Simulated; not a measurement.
# Tl2B: a trial structure relaxed, part 3 of 3

Where does this trial cell of Tl2B go when cell and atoms are let free?

DFT PBE, scalar-relativistic, plane waves, PAW. Earlier steps stand in the parts before.

### 5 Final relaxation

The end of the coarse run is made exact in the group found at a tolerance of 0.06 Å and reduced to its primitive cell.

Input file input.yaml:

```yaml
crystal:
  lattice:
    - [3.7757395916, 0.0, 0.0]
    - [-1.8878697958, 3.2698864044, 0.0]
    - [0.0, 0.0, 11.5866120819]
  atoms:
    - { symbol: Tl, position: [0.3333333333, 0.6666666667, 0.8807580802] }
    - { symbol: Tl, position: [0.3333333333, 0.6666666667, 0.6192419198] }
    - { symbol: Tl, position: [0.6666666667, 0.3333333333, 0.1192419198] }
    - { symbol: Tl, position: [0.6666666667, 0.3333333333, 0.3807580802] }
    - { symbol: B, position: [0.0, 0.0, 0.0] }
    - { symbol: B, position: [0.0, 0.0, 0.5] }
basis:
  ecutwfc: 420
kpoints:
  mp_grid: { grid: [12, 12, 4] }
hamiltonian:
  xc: pbe
scf:
  occupations: { method: gaussian, width: 0.1 }
output:
  forces: true
  stress: true
  eigenvalues: true
relax:
  adjacent_minimum: "off"
  f_tol: 0.01
  max_steps: 80
  cell: { stress_tol: 0.05 }
```

Launch:

```
$ dft run input.yaml --threads 1 --pin off --max-ram 2560MiB --backend cpu --events-out ev --progress --plain --runs-dir out
```

Log:

```text
Warning: RAYON_NUM_THREADS=1 ignored (pool sized by the plan → 1); use --threads N
Engine: dft, x86_64-unknown-linux-gnu
Pseudopotentials: kind: paw
Pseudopotential: Tl, paw, valence charge 13, recommended cutoff 420 eV (normal), Tl.paw
Pseudopotential: B, paw, valence charge 3, recommended cutoff 420 eV (normal), B.paw
Functional definition: PBE
  parameter kappa = 0.804
  parameter beta = 0.06672455060314922
  exchange = pbe_x(kappa = kappa, mu = beta*pi^2/3)
  correlation = pbe_c(beta = beta)
Crystal: 6 atoms, lattice volume = 143.051 Å³
Basis set: ecut = 420 eV, 2787 PW (Γ), exchange–correlation on 54×54×160 points (8 copies of the dense FFT grid, shifted against one another)
Bands: 35, of which v1, the nominal top of the filled ones, is band 29 counted from 1 (28 counted from 0)
Symmetry: 24 space group operations
Space group: P63/mmc (ITA 194), of the structure as read, at distance tolerance 5.2e-5 Å
k-points: 57 of 576
Non-local potential: Tl, projectors of the file, l = 0: 2, l = 1: 2, l = 2: 2, l = 3: 1
Non-local potential: B, projectors of the file, l = 0: 2, l = 1: 2, l = 2: 1
PAW form: soft (Blöchl's): semilocal exchange-correlation on the pseudo side does not see the compensation charge
PAW one-centre angular grid: Tl, 590 points (default); XC on 64 Gauss nodes
PAW one-centre angular grid: B, 110 points (default); XC on 64 Gauss nodes
Initial density: superposition of atomic densities (neutral atoms: chi_scale 0, normalization atom), corrected by the library's trained network
Initial wavefunctions: pseudopotential atomic-orbital guess
Functional: x = pbe(κ = 0.804, μ = 0.2195149727645171), c = pbe(β = 0.06672455060314922)
SCF iter   1: F=—  HF=-46082.744174 eV  |F-HF|=—  |Δ(HF+E_count)|=         —  Δρ=1.60e-3  dr2=5.88e-3  ethr=1.77e-3  ⟨swp⟩=6.0  Hψ=8249  notcnv=0
preconditioner: auto → Kerker (q_TF=auto, 2.347 Å⁻¹)  [metal: Δε(μ)=0.036 eV  Ē_g=11.494 eV  σ=0.100 eV  W_gap=0.20  n_scr=38 (ndim 8)  ℏωp=23.6 eV  f_vac=0.008  D(μ)=2.24/eV (n_scr^D=6)]
SCF iter   2: F=—  HF=-46082.744198 eV  |F-HF|=—  |Δ(HF+E_count)|=   2.47e-5  Δρ=9.65e-4  dr2=2.39e-3  ethr=1.01e-5  ⟨swp⟩=2.2  Hψ=3172  notcnv=0
SCF iter   3: F=—  HF=-46082.744261 eV  |F-HF|=—  |Δ(HF+E_count)|=   6.27e-5  Δρ=2.29e-4  dr2=1.12e-4  ethr=4.13e-6  ⟨swp⟩=3.0  Hψ=3661  notcnv=0
SCF iter   4: F=—  HF=-46082.744285 eV  |F-HF|=—  |Δ(HF+E_count)|=   2.42e-5  Δρ=7.54e-5  dr2=1.14e-5  ethr=1.94e-7  ⟨swp⟩=2.5  Hψ=3050  notcnv=0
SCF iter   5: F=—  HF=-46082.744293 eV  |F-HF|=—  |Δ(HF+E_count)|=   8.24e-6  Δρ=2.41e-5  dr2=8.41e-7  ethr=1.96e-8  ⟨swp⟩=2.9  Hψ=3698  notcnv=0
SCF iter   6: F=—  HF=-46082.744294 eV  |F-HF|=—  |Δ(HF+E_count)|=   8.06e-7  Δρ=5.58e-6  dr2=1.48e-7  ethr=1.72e-10  ⟨swp⟩=7.8  Hψ=8907  notcnv=0
SCF iter   7: F=-46082.744294 eV  HF=-46082.744294 eV  |F-HF|=6.80e-9  |Δ(HF+E_count)|=   3.20e-8  Δρ=2.38e-6  dr2=2.99e-8  ethr=1.72e-10  ⟨swp⟩=4.1  Hψ=6063  notcnv=0
SCF 1 converged in 7 iterations: F = -46082.744294 eV  dr2 = 2.99e-8
relax step   1: F+E_penalty+E_count = -46082.74429429 eV  Δ(F+E_penalty+E_count) = +0.000e0 eV  max|allowed force component| = 2.219e-1 eV/Å  Δτ_max = 0.0000 Å  P = -0.246 GPa  Ω = 143.051 Å³  (7 SCF iters, dr2 threshold 1.00e-7 eV, accepted)
Crystal: 6 atoms, lattice volume = 146.766 Å³
Basis set: ecut = 420 eV, 2823 PW (Γ), exchange–correlation on 54×54×160 points (8 copies of the dense FFT grid, shifted against one another)
Initial density: handed on by an earlier stage of this run
Initial wavefunctions: those handed on with the density
iter 1 solved again at ethr=1.20e-4 eV; its pass at ethr=3.10e-3 eV (dr2=6.98e-2 eV) is discarded
SCF iter   1: F=—  HF=-46082.690554 eV  |F-HF|=—  |Δ(HF+E_count)|=         —  Δρ=7.05e-3  dr2=6.97e-2  ethr=1.20e-4  ⟨swp⟩=1.1  Hψ=11333  notcnv=0
preconditioner: auto → LDOS  [metal: Δε(μ)=0.020 eV  Ē_g=11.547 eV  σ=0.100 eV  W_gap=0.11  n_scr=38 (ndim 8)  ℏωp=23.3 eV  f_vac=0.027  D(μ)=4.09/eV (n_scr^D=38)  β→1.0]
SCF iter   2: F=—  HF=-46082.680438 eV  |F-HF|=—  |Δ(HF+E_count)|=   1.01e-2  Δρ=2.64e-3  dr2=1.07e-2  ethr=1.20e-4  ⟨swp⟩=2.1  Hψ=3617  notcnv=0
SCF iter   3: F=—  HF=-46082.679796 eV  |F-HF|=—  |Δ(HF+E_count)|=   6.42e-4  Δρ=1.51e-3  dr2=8.23e-3  ethr=1.84e-5  ⟨swp⟩=2.0  Hψ=3644  notcnv=0
SCF iter   4: F=—  HF=-46082.677939 eV  |F-HF|=—  |Δ(HF+E_count)|=   1.86e-3  Δρ=3.22e-4  dr2=2.26e-4  ethr=1.42e-5  ⟨swp⟩=2.2  Hψ=3564  notcnv=0
SCF iter   5: F=—  HF=-46082.677959 eV  |F-HF|=—  |Δ(HF+E_count)|=   2.08e-5  Δρ=3.74e-5  dr2=2.50e-6  ethr=3.89e-7  ⟨swp⟩=2.0  Hψ=3242  notcnv=0
SCF iter   6: F=-46082.677960 eV  HF=-46082.677960 eV  |F-HF|=1.10e-7  |Δ(HF+E_count)|=   8.83e-7  Δρ=1.50e-5  dr2=2.46e-7  ethr=1.03e-9  ⟨swp⟩=6.5  Hψ=9358  notcnv=0
SCF 2 converged in 6 iterations: F = -46082.677960 eV  dr2 = 2.46e-7
relax step   2: F+E_penalty+E_count = -46082.67796024 eV  Δ(F+E_penalty+E_count) = +6.633e-2 eV  max|allowed force component| = 4.740e-1 eV/Å  Δτ_max = 0.1247 Å  P = +0.915 GPa  Ω = 146.766 Å³  energy of the carried Pulay correction = -1.517e-3 eV  (6 SCF iters, dr2 threshold 6.00e-7 eV, rejected (line search))
Crystal: 6 atoms, lattice volume = 145.103 Å³
Basis set: ecut = 420 eV, 2811 PW (Γ), exchange–correlation on 54×54×160 points (8 copies of the dense FFT grid, shifted against one another)
iter 1 solved again at ethr=4.56e-5 eV; its pass at ethr=3.10e-3 eV (dr2=2.64e-2 eV) is discarded
SCF iter   1: F=—  HF=-46082.765252 eV  |F-HF|=—  |Δ(HF+E_count)|=         —  Δρ=4.18e-3  dr2=2.70e-2  ethr=4.56e-5  ⟨swp⟩=1.0  Hψ=10001  notcnv=0
preconditioner: auto → LDOS  [metal: Δε(μ)=0.027 eV  Ē_g=11.517 eV  σ=0.100 eV  W_gap=0.15  n_scr=38 (ndim 8)  ℏωp=23.5 eV  f_vac=0.011  D(μ)=2.88/eV (n_scr^D=12)  β→1.0]
SCF iter   2: F=—  HF=-46082.762098 eV  |F-HF|=—  |Δ(HF+E_count)|=   3.15e-3  Δρ=1.73e-3  dr2=5.81e-3  ethr=4.56e-5  ⟨swp⟩=2.0  Hψ=3642  notcnv=0
SCF iter   3: F=—  HF=-46082.761182 eV  |F-HF|=—  |Δ(HF+E_count)|=   9.15e-4  Δρ=9.69e-4  dr2=3.13e-3  ethr=1.00e-5  ⟨swp⟩=2.0  Hψ=3645  notcnv=0
SCF iter   4: F=—  HF=-46082.760567 eV  |F-HF|=—  |Δ(HF+E_count)|=   6.16e-4  Δρ=3.78e-4  dr2=3.89e-4  ethr=5.40e-6  ⟨swp⟩=2.7  Hψ=3726  notcnv=0
SCF iter   5: F=—  HF=-46082.760479 eV  |F-HF|=—  |Δ(HF+E_count)|=   8.79e-5  Δρ=6.86e-5  dr2=1.18e-5  ethr=6.70e-7  ⟨swp⟩=2.0  Hψ=3552  notcnv=0
SCF iter   6: F=—  HF=-46082.760487 eV  |F-HF|=—  |Δ(HF+E_count)|=   7.86e-6  Δρ=8.60e-6  dr2=1.41e-7  ethr=2.04e-8  ⟨swp⟩=2.0  Hψ=3637  notcnv=0
SCF iter   7: F=—  HF=-46082.760486 eV  |F-HF|=—  |Δ(HF+E_count)|=   9.94e-7  Δρ=1.29e-6  dr2=1.70e-9  ethr=2.43e-10  ⟨swp⟩=2.0  Hψ=3651  notcnv=0
SCF iter   8: F=-46082.760486 eV  HF=-46082.760486 eV  |F-HF|=4.37e-11  |Δ(HF+E_count)|=  7.20e-10  Δρ=1.77e-7  dr2=4.00e-11  ethr=1.00e-12  ⟨swp⟩=3.0  Hψ=8142  notcnv=0
SCF 3 converged in 8 iterations: F = -46082.760486 eV  dr2 = 4.00e-11
relax step   3: F+E_penalty+E_count = -46082.76048568 eV  Δ(F+E_penalty+E_count) = -1.619e-2 eV  max|allowed force component| = 1.000e-1 eV/Å  Δτ_max = 0.0525 Å  P = -0.082 GPa  Ω = 145.103 Å³  energy of the carried Pulay correction = -8.427e-4 eV  (8 SCF iters, accepted)
Crystal: 6 atoms, lattice volume = 144.119 Å³
iter 1 solved again at ethr=9.24e-7 eV; its pass at ethr=3.10e-3 eV (dr2=5.36e-4 eV) is discarded
SCF iter   1: F=—  HF=-46082.765130 eV  |F-HF|=—  |Δ(HF+E_count)|=         —  Δρ=8.38e-4  dr2=5.11e-4  ethr=9.24e-7  ⟨swp⟩=2.2  Hψ=10792  notcnv=0
preconditioner: auto → Kerker (q_TF=auto, 2.344 Å⁻¹)  [metal: Δε(μ)=0.031 eV  Ē_g=11.512 eV  σ=0.100 eV  W_gap=0.17  n_scr=38 (ndim 8)  ℏωp=23.6 eV  f_vac=0.008  D(μ)=2.46/eV (n_scr^D=6)]
SCF iter   2: F=—  HF=-46082.765068 eV  |F-HF|=—  |Δ(HF+E_count)|=   6.20e-5  Δρ=4.62e-4  dr2=1.69e-4  ethr=8.81e-7  ⟨swp⟩=1.0  Hψ=1995  notcnv=0
SCF iter   3: F=—  HF=-46082.765054 eV  |F-HF|=—  |Δ(HF+E_count)|=   1.35e-5  Δρ=6.89e-5  dr2=7.78e-6  ethr=2.92e-7  ⟨swp⟩=2.0  Hψ=3634  notcnv=0
SCF iter   4: F=—  HF=-46082.765055 eV  |F-HF|=—  |Δ(HF+E_count)|=   8.71e-7  Δρ=1.62e-5  dr2=7.75e-7  ethr=1.34e-8  ⟨swp⟩=2.7  Hψ=3695  notcnv=0
SCF iter   5: F=-46082.765055 eV  HF=-46082.765055 eV  |F-HF|=6.82e-9  |Δ(HF+E_count)|=   2.44e-7  Δρ=6.63e-6  dr2=1.99e-7  ethr=1.03e-9  ⟨swp⟩=4.6  Hψ=6459  notcnv=0
SCF 4 converged in 5 iterations: F = -46082.765055 eV  dr2 = 1.99e-7
relax step   4: F+E_penalty+E_count = -46082.76505515 eV  Δ(F+E_penalty+E_count) = -4.569e-3 eV  max|allowed force component| = 4.111e-3 eV/Å  Δτ_max = 0.0163 Å  P = -0.077 GPa  Ω = 144.119 Å³  energy of the carried Pulay correction = -4.399e-4 eV  (5 SCF iters, dr2 threshold 6.00e-7 eV, accepted)
Crystal: 6 atoms, lattice volume = 143.818 Å³
iter 1 solved again at ethr=7.21e-8 eV; its pass at ethr=3.10e-3 eV (dr2=4.18e-5 eV) is discarded
SCF iter   1: F=—  HF=-46082.765288 eV  |F-HF|=—  |Δ(HF+E_count)|=         —  Δρ=1.31e-4  dr2=4.16e-5  ethr=7.21e-8  ⟨swp⟩=2.0  Hψ=9326  notcnv=0
preconditioner: auto → Kerker (q_TF=auto, 2.345 Å⁻¹)  [metal: Δε(μ)=0.032 eV  Ē_g=11.519 eV  σ=0.100 eV  W_gap=0.18  n_scr=38 (ndim 8)  ℏωp=23.6 eV  f_vac=0.008  D(μ)=2.41/eV (n_scr^D=6)]
SCF iter   2: F=—  HF=-46082.765284 eV  |F-HF|=—  |Δ(HF+E_count)|=   3.54e-6  Δρ=6.30e-5  dr2=7.39e-6  ethr=7.16e-8  ⟨swp⟩=1.9  Hψ=2266  notcnv=0
SCF iter   3: F=—  HF=-46082.765283 eV  |F-HF|=—  |Δ(HF+E_count)|=   1.06e-6  Δρ=1.78e-5  dr2=5.66e-7  ethr=1.27e-8  ⟨swp⟩=1.9  Hψ=2267  notcnv=0
SCF iter   4: F=—  HF=-46082.765283 eV  |F-HF|=—  |Δ(HF+E_count)|=   4.07e-8  Δρ=5.16e-6  dr2=6.05e-8  ethr=9.77e-10  ⟨swp⟩=2.0  Hψ=3559  notcnv=0
SCF iter   5: F=-46082.765283 eV  HF=-46082.765283 eV  |F-HF|=9.68e-10  |Δ(HF+E_count)|=   1.58e-8  Δρ=1.92e-6  dr2=1.40e-8  ethr=3.18e-11  ⟨swp⟩=4.1  Hψ=7304  notcnv=0
SCF 5 converged in 5 iterations: F = -46082.765283 eV  dr2 = 1.40e-8
relax step   5: F+E_penalty+E_count = -46082.76528315 eV  Δ(F+E_penalty+E_count) = -2.280e-4 eV  max|allowed force component| = 1.690e-3 eV/Å  Δτ_max = 0.0014 Å  P = -0.015 GPa  Ω = 143.818 Å³  energy of the carried Pulay correction = -3.163e-4 eV  (5 SCF iters, dr2 threshold 1.84e-8 eV, accepted)
Initial wavefunctions: pseudopotential atomic-orbital guess (no wavefunctions were taken with the density)
iter 1 solved again at ethr=1.43e-8 eV; its pass at ethr=3.10e-3 eV (dr2=8.32e-6 eV) is discarded
SCF iter   1: F=—  HF=-46082.765695 eV  |F-HF|=—  |Δ(HF+E_count)|=         —  Δρ=3.02e-5  dr2=1.65e-7  ethr=1.43e-8  ⟨swp⟩=3.4  Hψ=14173  notcnv=0
preconditioner: auto → Kerker (q_TF=auto, 2.345 Å⁻¹)  [metal: Δε(μ)=0.032 eV  Ē_g=11.521 eV  σ=0.100 eV  W_gap=0.17  n_scr=38 (ndim 8)  ℏωp=23.6 eV  f_vac=0.008  D(μ)=2.40/eV (n_scr^D=6)]
SCF iter   2: F=—  HF=-46082.765704 eV  |F-HF|=—  |Δ(HF+E_count)|=   8.75e-6  Δρ=1.60e-5  dr2=4.92e-8  ethr=2.84e-10  ⟨swp⟩=2.3  Hψ=3597  notcnv=0
SCF iter   3: F=—  HF=-46082.765705 eV  |F-HF|=—  |Δ(HF+E_count)|=   7.16e-7  Δρ=9.05e-7  dr2=1.69e-9  ethr=8.49e-11  ⟨swp⟩=2.0  Hψ=3642  notcnv=0
SCF iter   4: F=—  HF=-46082.765705 eV  |F-HF|=—  |Δ(HF+E_count)|=   1.13e-9  Δρ=4.04e-7  dr2=7.60e-10  ethr=2.91e-12  ⟨swp⟩=2.0  Hψ=2350  notcnv=0
SCF iter   5: F=-46082.765705 eV  HF=-46082.765705 eV  |F-HF|=1.46e-11  |Δ(HF+E_count)|=  3.42e-10  Δρ=1.19e-7  dr2=4.96e-11  ethr=1.00e-12  ⟨swp⟩=3.2  Hψ=8133  notcnv=0
SCF 6 converged in 5 iterations: F = -46082.765705 eV  dr2 = 4.96e-11
relax step   6: F+E_penalty+E_count = -46082.76570496 eV  Δ(F+E_penalty+E_count) = -4.218e-4 eV  max|allowed force component| = 1.704e-3 eV/Å  Δτ_max = 0.0000 Å  P = -0.013 GPa  Ω = 143.818 Å³  stress off target by 3.42e-2 GPa  SCF on the basis re-selected at this cell (its energy is not comparable with the rows above)  (5 SCF iters)
basis re-selected at this cell: Δ(F+E_penalty+E_count) = -4.218e-4 eV, ΔP = +0.001 GPa vs the last step (what re-selecting the basis moved, of the pressure what is left beyond the Pulay correction that the steps carried, after the strain that the cell walked since its last selection, with what the two solves' SCF thresholds leave and, on support functions, any second-order correction that the steps lacked; it is no measure of the basis error at this ecutwfc). This SCF's stress stands 3.42e-2 GPa from its target on what of the cell is left free (relax.cell.stress_tol is 5.00e-2 GPa) and its largest allowed force component is 1.70e-3 eV/Å (relax.f_tol is 1.00e-2 eV/Å): within both
SCF converged after 5 iterations
Free energy (F): -46082.765705 eV
Harris-Foulkes:  -46082.765705 eV  (|F-HF|=1.46e-11)
Internal energy: -46082.753694 eV  (E = F + TS)
E sigma→0 (E₀):  -46082.759700 eV
Entropy (-TS):   -0.012011 eV (-2.002 meV/atom)
Fermi energy:    8.561967 eV
--- Per-component energies (eV) ---
  E_band       = -25.927478
  E_kinetic    = 1420.844967
  E_local      = -4026.357781  (includes V_loc(G=0)·N_el)
  E_nonlocal   = 1295.166145
  E_hartree    = 1513.634144
  E_xc         = -979.111371
  E_vxc        = -635.160433  (∫ρ·V_xc dr)
  E_paw        = -40820.988852  (= ΣΔE_a)
  E_vpaw       = -1107.689066  (= ΣTr[D̂ρ^β])
  E_aug_tail   = 0.000134  (compensation charges beyond the density's cutoff)
  E_ewald      = -4485.941082
  E_smearing   = -0.012011  (= −TS)
  E_closure    = 0.000000  (closes the sum)
  Σ components = -46082.765705   (vs F -46082.765705, Δ=0.00e0)
--- Forces (eV/Å), atoms counted from 1 ---
  atom   1  Tl    -0.00000000     0.00000000    -0.00170352
  atom   2  Tl     0.00000000     0.00000000     0.00170352
  atom   3  Tl     0.00000000    -0.00000000     0.00170352
  atom   4  Tl    -0.00000000    -0.00000000    -0.00170352
  atom   5  B     -0.00000000    -0.00000000     0.00000000
  atom   6  B     -0.00000000    -0.00000000     0.00000000
  max |Σ_I F_I| component: 1.39e-17 eV/Å
--- Stress (GPa, compression-positive) ---
       -0.003019      -0.000000       0.000000
       -0.000000      -0.003019      -0.000000
        0.000000      -0.000000      -0.034177
  P = ⅓ Tr σ = -0.0134 GPa (-0.134 kbar)
--- Band table (eV; the first three rows and the last of 57) ---
  k-point 0: bands = ["-3.0459", "-2.9279", "-2.8242", "-2.8242", "-2.7724", "-2.7724", "-2.7564", "-2.7564", "-2.6394", "-2.6394", "-2.6212", "-2.6048", "-2.6048", "-2.4914", "-2.4914", "-2.4788", "-2.4788", "-2.4500", "-2.2917", "-2.2917", "-1.9255", "-1.4507", "1.0333", "3.2997", "4.9623", "9.1350", "9.8660", "9.9874", "9.9874", "10.1064", "10.1064", "12.2446", "12.9425", "13.7437", "13.7437"]
  k-point 1: bands = ["-3.0337", "-2.9536", "-2.8182", "-2.8182", "-2.7831", "-2.7831", "-2.7413", "-2.7413", "-2.6605", "-2.6605", "-2.5943", "-2.5943", "-2.5845", "-2.5362", "-2.5362", "-2.4672", "-2.4175", "-2.4175", "-2.3079", "-2.3079", "-1.8764", "-1.5476", "1.2837", "2.7456", "5.6463", "8.1622", "10.0036", "10.0036", "10.0876", "10.0876", "10.6696", "12.0325", "13.0598", "13.6155", "13.8613"]
  k-point 2: bands = ["-2.9994", "-2.9994", "-2.8023", "-2.8023", "-2.8023", "-2.8023", "-2.7045", "-2.7045", "-2.7045", "-2.7045", "-2.5695", "-2.5695", "-2.5695", "-2.5695", "-2.5170", "-2.5170", "-2.3532", "-2.3532", "-2.3532", "-2.3532", "-1.7344", "-1.7344", "1.9207", "1.9207", "6.8627", "6.8627", "10.0442", "10.0442", "10.0442", "10.0442", "11.4907", "11.4907", "13.3088", "13.3088", "14.1836"]
  k-point 56: bands = ["-3.1429", "-3.1429", "-2.9402", "-2.9402", "-2.8450", "-2.8450", "-2.6451", "-2.6451", "-2.5783", "-2.5783", "-2.5696", "-2.5696", "-2.5500", "-2.5500", "-2.4786", "-2.4786", "-2.3877", "-2.3877", "-2.2155", "-2.2155", "2.5776", "2.5776", "3.2449", "3.2449", "3.3379", "3.3379", "7.0869", "7.0869", "7.5098", "7.5098", "8.3702", "8.3702", "12.6214", "12.6214", "12.7754"]
--- Relaxed structure (5 steps of the walk, 4 accepted, 1 SCFs on fresh bases) ---
  F+E_penalty+E_count = -46082.76570496 eV   max|allowed force component| = 1.704e-3 eV/Å   (the final SCF, on the basis selected at the relaxed cell)
  cell:  # Å, volume = 143.8179 Å³
    - [3.811954548710453, 3.707782038421411e-33, -3.707782038421411e-33]
    - [-1.9059772743552266, 3.3012494772548977, -2.4563963179588626e-19]
    - [-1.1378070738512523e-32, -8.704067278085824e-19, 11.428439682061684]
  atoms:
    - { symbol: Tl, position: [0.33333333333333326, 0.6666666666666665, 0.8837621041470727] }
    - { symbol: Tl, position: [0.33333333333333326, 0.6666666666666665, 0.6162378958529271] }
    - { symbol: Tl, position: [0.6666666666666666, 0.33333333333333326, 0.1162378958529272] }
    - { symbol: Tl, position: [0.6666666666666666, 0.33333333333333326, 0.38376210414707285] }
    - { symbol: B, position: [-6.481296145311057e-34, 8.804171385219618e-35, 2.308615047807133e-37] }
    - { symbol: B, position: [-6.138901697734314e-34, 1.4444474582904269e-34, 0.5] }
```

Wall time 48 s (1 thread of Intel Xeon 6975P-C (Granite Rapids), shared host); peak memory 0.59 GiB.

Relaxation path:

| step | E - E(step 1) (eV/cell) | largest force component (eV/Å) | pressure (GPa) | volume (Å³) |
| --- | --- | --- | --- | --- |
| 1 | 0.0000 | 0.2219 | -0.25 | 143.05 |
| 2 | 0.0663 | 0.4740 | 0.92 | 146.77 |
| 3 | -0.0162 | 0.1000 | -0.08 | 145.10 |
| 4 | -0.0208 | 0.0041 | -0.08 | 144.12 |
| 5 | -0.0210 | 0.0017 | -0.01 | 143.82 |
| 6 | -0.0214 | 0.0017 | -0.01 | 143.82 |

Step 1 is the start. Step 6 repeats the geometry before it on a plane-wave basis chosen anew for that cell, so its energy need not be comparable with the rows above. Step 2 was tried and not accepted.

|  | before | after | change |
| --- | --- | --- | --- |
| a (Å) | 3.776 | 3.812 | +1.0 % |
| b (Å) | 3.776 | 3.812 | +1.0 % |
| c (Å) | 11.587 | 11.428 | -1.4 % |
| volume (Å³/atom) | 23.84 | 23.97 | +0.5 % |
| shortest distance (Å) | 2.581 | 2.571 | -0.4 % |
| space group (0.01 Å) | P6_3/mmc | P6_3/mmc | same |

The run keeps the 24 symmetry operations of the start, so it could not have lowered the symmetry.

### 6 Summary of results

The summary covers parts 1 to 3. Changes of volume or cell count from the first structure of part 1.

| quantity | value |
| --- | --- |
| symmetry at the end (tolerance 0.05 Å) | space group P6_3/mmc (No. 194) |
| conventional cell | a = 3.812 Å, b = 3.812 Å, c = 11.428 Å, α = 90.00°, β = 90.00°, γ = 120.00° |
| volume | 23.97 Å³/atom |
| energy over the elements | +0.95 eV/atom |
| gap on the mesh | none (metal) |

What this shows: The space group P6_3/mmc (No. 194) is kept, and the volume per atom shrinks by 25.4 % from the first guess. The formation energy is positive, so the separate elements lie lower. No finished test with a distortion of lower symmetry is shown, so the end may be a saddle point. Spin-orbit coupling is left out for Tl.
